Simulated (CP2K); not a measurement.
Runs of CP2K 2026.2 on MnS. It takes space group Fm-3m (No. 225, cubic). Conventional cell: a = 5.209 Å, b = 5.209 Å, c = 5.209 Å, α = 90.00°, β = 90.00°, γ = 90.00°. Mn (site symmetry m-3m) has 6 S at 2.60 Å as nearest neighbours. S (site symmetry m-3m) has 6 Mn at 2.60 Å as nearest neighbours. 

```tsv
level	potentials or basis	smearing	EPS_DEFAULT	points a segment of the path (NPOINTS)	bands added on the path	CUTOFF of the grids	pressure (GPa)	moment (μB)
PBEsol	POTENTIAL_UZH Mn GTH-PBE-q15, S GTH-PBE-q6; TZVP-MOLOPT-PBE-GTH basis	fermi-dirac 0.05 eV	1.0E-9	6	2	450 Ry	-5.2	4.76
r2SCAN	POTENTIAL_UZH Mn GTH-SCAN-q15, S GTH-SCAN-q6; TZVP-MOLOPT-SCAN-GTH basis	fermi-dirac 0.1 eV	1.0E-9	10	4	675 Ry	(a)	4.99
LDA	GTH_POTENTIALS Mn GTH-PADE-q15, S GTH-PADE-q6; TZVP-MOLOPT-PBE-GTH basis	fermi-dirac 0.05 eV	1.0E-10	10	6	450 Ry	-9.7	4.73
PBE	POTENTIAL_UZH Mn GTH-PBE-q15, S GTH-PBE-q6; TZVP-MOLOPT-PBE-GTH basis	fermi-dirac 0.0259 eV	1.0E-9	6	2	450 Ry	-0.8	4.80
```

Alike in all rows: task band structure; spin collinear, ferromagnetic start; cell as given; k mesh 9 × 9 × 9.

Task: Fill in the values left out.

Result: (a) 1.9.

Caveats: the basis of atomic orbitals isn't converged, which shifts pressures, moduli and gaps; a cell with one magnetic atom can't hold antiferromagnetic order, which such compounds often take; the potentials were made for another functional, which shifts forces and pressure (some runs).

Wall-clock times with 2 atoms in the input: PBE band structure, 2.3 min; LDA band structure, 2.3 min; PBEsol band structure, 3.4 min; r2SCAN band structure, 3.5 min. They ran on 2 threads of Intel Xeon Platinum 8375C (Ice Lake). Launch command: `OMP_NUM_THREADS=2 cp2k.psmp -i mns_bands.inp -o mns_bands.out`. Each time covers all that its run computed. The hosts were shared with other jobs, which can slow a run.
